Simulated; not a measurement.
# Os: response to strain

Os is deformed so: zz strain of +3 %. What stress and forces result, by LAPW, PAW and all-electron datasets made for the crystal?

Program: an electronic-structure code. Level of theory: DFT PBEsol, scalar-relativistic. These are calculated values, not measurements.

### Step 1. Starting point

Symmetry: Fm-3m, No. 225, cubic system. Conventional cell: a = 3.890 Å, b = 3.890 Å, c = 3.890 Å, α = 90.00°, β = 90.00°, γ = 90.00°. Os (site symmetry m-3m) is surrounded by 12 Os at 2.75 Å.

Coordinates:

```
Os
1.0
     0.00000    1.94500    1.94500
     1.94500    0.00000    1.94500
     1.94500    1.94500    0.00000
Os
1
Cartesian
  0.0000 0.0000 0.0000
```

### Step 2. The deformed structure

Space group Fm-3m before, I4/mmm after.

### Step 3. Full-potential LAPW

Input file input.yaml:

```yaml
crystal:
  lattice:
    - [0.0, 1.945, 2.00335]
    - [1.945, 0.0, 2.00335]
    - [1.945, 1.945, 0.0]
  atoms:
    - { symbol: Os, position: [0.0, 0.0, 0.0] }
kpoints:
  mp_grid: { grid: [14, 14, 14] }
  band_path:
    path:
      - [0.0, 0.0, 0.0]
      - [0.0, 0.5, 0.5]
      - [0.25, 0.75, 0.5]
      - [0.0, 0.5, 0.0]
      - [0.0, 0.0, 0.0]
      - [0.5, 0.5, 0.0]
      - [0.3678244886, 0.6321755114, 0.0]
      - [-0.3678244886, 0.3678244886, 0.0]
      - [0.0, 0.0, 0.0]
    npoints: 5
scf:
  occupations: { method: fermi_dirac, width: 0.05 }
hamiltonian:
  xc: pbesol
  pseudopotentials: { kind: all_electron, lapw: { basis_error: 0.0005 } }
output:
  forces: true
  stress: true
  eigenvalues: true
```

On the command line:

```console
dft run input.yaml --threads 1 --pin off --max-ram 3072MiB --backend cpu --events-out ev --progress --plain --runs-dir out
```

What it wrote (excerpt; [...] marks lines left out):

```text
LAPW: plane waves up to 8.820 Å⁻¹, error target 5.0e-4 eV per atom; small_component_spin mean_spin; Os in spheres of 1.375 Å, 40 of its electrons in bands, Dirac shells []
[...]
Pseudopotentials: kind: all_electron
Pseudopotential: Os, LAPW, valence charge 40, Koelling and Harmon's equation, gaussian nucleus
Functional definition: PBEsol
[...]
Crystal: 1 atoms, lattice volume = 15.157 Å³
Basis set: ecut = 296.40908961110785 eV, 169 PW (Γ), exchange–correlation at level 2
Bands: 24, of which v1, the nominal top of the filled ones, is band 20 counted from 1 (19 counted from 0)
Symmetry: 16 space group operations
Space group: I4/mmm (ITA 139), of the structure as read, at distance tolerance 2.5e-5 Å
k-points: 244 of 2744
[...]
SCF iter   1: F=—  HF=-469292.358407 eV  |F-HF|=—  |Δ(HF+E_count)|=         —  Δρ=2.62e-2  dr2=4.88e-2  ethr=1.21e-4  ⟨swp⟩=3.0  Hψ=37242  notcnv=0
[...]
the basis was enlarged: its passes take 156.5 KiB over the memory plan, 1 of 1 planned eigensolver slots
[...]
SCF iter   8: F=-469292.175722 eV  HF=-469292.175722 eV  |F-HF|=1.82e-8  |Δ(HF+E_count)|=   1.46e-7  Δρ=1.53e-5  dr2=2.79e-8  ethr=1.55e-9  ⟨swp⟩=2.0  Hψ=17149  notcnv=0
[...]
NSCF: frozen V_eff on 41 k-points
SCF converged after 8 iterations
Free energy (F): -469292.175722 eV
[...]
E sigma→0 (E₀):  -469292.170739 eV
Entropy (-TS):   -0.009966 eV (-9.966 meV/atom)
Fermi energy:    29.491697 eV
[...]
--- Forces (eV/Å), atoms counted from 1 ---
  atom   1  Os    -0.00000000     0.00000000    -0.00000000
[...]
--- Stress (GPa, compression-positive) ---
      -26.045532       0.000000      -0.000000
        0.000000     -26.045532      -0.000000
       -0.000000      -0.000000     -33.953557
  P = ⅓ Tr σ = -28.6815 GPa (-286.815 kbar)
--- Band table (eV; the first three rows and the last of 244) ---
  k-point 0: bands = ["-237.6737", "-237.6720", "-237.6720", "-237.6631", "-237.6507", "-56.8497", "-17.4424", "-17.4212", "-17.4212", "-17.4187", "-17.4126", "-17.4112", "-17.4112", "-15.8133", "-15.8042", "-15.8042", "19.3503", "26.5944", "26.9874", "26.9874", "29.3077", "29.8188", [...]
[...]
```

Run time: 34 s. Hardware: 1 thread of Arm Neoverse V2, shared host; peak memory 0.48 GiB.

In short: pressure -28.68 GPa; no gap.

### Step 4. PAW with frozen cores

Input file input.yaml:

```yaml
crystal:
  lattice:
    - [0.0, 1.945, 2.00335]
    - [1.945, 0.0, 2.00335]
    - [1.945, 1.945, 0.0]
  atoms:
    - { symbol: Os, position: [0.0, 0.0, 0.0] }
kpoints:
  mp_grid: { grid: [14, 14, 14] }
scf:
  occupations: { method: fermi_dirac, width: 0.05 }
hamiltonian:
  xc: pbesol
  pseudopotentials: { kind: paw }
output:
  forces: true
  stress: true
  eigenvalues: true
  efg: { contact_densities: true }
```

On the command line:

```console
dft run input.yaml --threads 1 --pin off --max-ram 3072MiB --backend cpu --events-out ev --progress --plain --runs-dir out
```

What it wrote (excerpt; [...] marks lines left out):

```text
Os: output.efg is read without spin–orbit coupling, which moves field gradients at and beside such atoms by some per cent and up to a factor of two; PAW files take it under magnetization.noncollinear and magnetization.spin_orbit
[...]
Pseudopotentials: kind: paw
Pseudopotential: Os, paw, valence charge 16, recommended cutoff 420 eV (normal)
Functional definition: PBEsol
[...]
Crystal: 1 atoms, lattice volume = 15.157 Å³
Basis set: ecut = 420 eV, 299 PW (Γ), exchange–correlation on 40×40×40 points (8 copies of the dense FFT grid, shifted against one another)
Bands: 12, of which v1, the nominal top of the filled ones, is band 8 counted from 1 (7 counted from 0)
Symmetry: 16 space group operations
Space group: I4/mmm (ITA 139), of the structure as read, at distance tolerance 2.5e-5 Å
k-points: 244 of 2744
[...]
SCF converged after 6 iterations
Free energy (F): -11250.787976 eV
[...]
E sigma→0 (E₀):  -11250.782994 eV
Entropy (-TS):   -0.009965 eV (-9.965 meV/atom)
Fermi energy:    23.292043 eV
[...]
--- Forces (eV/Å), atoms counted from 1 ---
  atom   1  Os     0.00000000     0.00000000    -0.00000000
[...]
--- Stress (GPa, compression-positive) ---
      -26.088824       0.000000      -0.000000
        0.000000     -26.088824      -0.000000
       -0.000000      -0.000000     -34.004696
  P = ⅓ Tr σ = -28.7274 GPa (-287.274 kbar)
--- PAW observables at the nuclei: V_zz in 10²¹ V/m², potentials from the cell's mean, atoms counted from 1 ---
  atom   1  Os V_zz =    +0.478421   η = 0.0000   by run symmetry: allowed
            electrostatic potential = -15466.952413 V   contact ρ = 10298564.966399 e/Å³
--- Band table (eV; the first three rows and the last of 244) ---
  k-point 0: bands = ["-63.0508", "-22.0146", "-22.0058", "-22.0058", "13.1453", "20.3936", "20.7866", "20.7866", "23.1073", "23.6182", "36.7717", "41.4355"]
[...]
```

Wall time 3.5 s (1 thread of Arm Neoverse V2, shared host); peak memory 0.35 GiB.

Read from it: pressure -28.73 GPa; no gap; Vzz Os 0.48 (η = 0.00) (10²¹ V/m²).

### Step 5. Datasets made for this crystal

Changes to input.yaml since step 4:

```diff
@@ -13,3 +13,3 @@
   xc: pbesol
-  pseudopotentials: { kind: paw }
+  pseudopotentials: { kind: all_electron, datasets: crystal }
 output:
```

On the command line:

```console
dft run input.yaml --threads 1 --pin off --max-ram 3072MiB --backend cpu --events-out ev --progress --plain --runs-dir out
```

What it wrote (excerpt; [...] marks lines left out):

```text
[...]
Os: output.efg is read without spin–orbit coupling, which moves field gradients at and beside such atoms by some per cent and up to a factor of two; PAW files take it under magnetization.noncollinear and magnetization.spin_orbit
[...]
Pseudopotentials: kind: all_electron
Pseudopotential: Os, paw, valence charge 30, recommended cutoff 300 eV (normal), Koelling and Harmon's equation, gaussian nucleus
Functional definition: PBEsol
[...]
Crystal: 1 atoms, lattice volume = 15.157 Å³
Basis set: ecut = 300 eV, 169 PW (Γ), exchange–correlation on 32×32×32 points (8 copies of the dense FFT grid, shifted against one another)
Bands: 8, of which v1, the nominal top of the filled ones, is band 4 counted from 1 (3 counted from 0)
Symmetry: 16 space group operations
Space group: I4/mmm (ITA 139), of the structure as read, at distance tolerance 2.5e-5 Å
k-points: 244 of 2744
[...]
Fermi energy:    29.491689 eV
[...]
  The terms above E_closure are by the made datasets' own strengths, without shells solved beside the bands.
--- Forces (eV/Å), atoms counted from 1 ---
  atom   1  Os     0.00000000     0.00000000     0.00000000
[...]
--- Stress (GPa, compression-positive) ---
      -26.045647       0.000000      -0.000000
        0.000000     -26.045647      -0.000000
       -0.000000      -0.000000     -33.954018
  P = ⅓ Tr σ = -28.6818 GPa (-286.818 kbar)
  It holds what live shells' own plane waves past their cutoff add
--- PAW observables at the nuclei: V_zz in 10²¹ V/m², potentials from the cell's mean, atoms counted from 1 ---
  atom   1  Os V_zz =    +0.478253   η = 0.0000   by run symmetry: allowed
            electrostatic potential = -15464.131285 V   contact ρ = 10292911.728505 e/Å³
--- Band table (eV; the first three rows and the last of 244) ---
  k-point 0: bands = ["19.3503", "26.5944", "26.9874", "26.9874", "29.3076", "29.8188", "42.9601"]
[...]
```

Wall time 12 s (1 thread of Arm Neoverse V2, shared host); peak memory 0.48 GiB.

This run gives: pressure -28.68 GPa; no gap; Vzz Os 0.48 (η = 0.00) (10²¹ V/m²).

### Step 6. Stress and forces compared

Stress (GPa, compression positive):

```csv
method,xx,yy,zz,yz,xz,xy
LAPW,-26.05,-26.05,-33.95,0.00,0.00,0.00
PAW,-26.09,-26.09,-34.00,0.00,0.00,0.00
crystal datasets,-26.05,-26.05,-33.95,0.00,0.00,0.00
```

```
          method  pressure (GPa)  Vzz Os (10²¹ V/m²)  SCF cycles, all passes
            LAPW          -28.68                   –                       8
             PAW          -28.73                0.48                       6
crystal datasets          -28.68                0.48                       7
```

### Step 7. What came out

| quantity | value |
| --- | --- |
| pressure | LAPW -28.68, PAW -28.73, crystal datasets -28.68 GPa |
| largest shear or deviatoric stress (LAPW) | 5.27 GPa |

What this shows: The largest part of the stress beyond the pressure is 5.27 GPa in size, in the zz component. No run of the undeformed cell stands beside it, so the pressure holds what the given cell had before the change. PAW: stress within 0.05 GPa of LAPW. Crystal datasets: stress within 0.01 GPa of LAPW. Spin-orbit coupling is left out, though the cell holds Os; in elements this heavy it can shift bands and gaps by tenths of an eV.
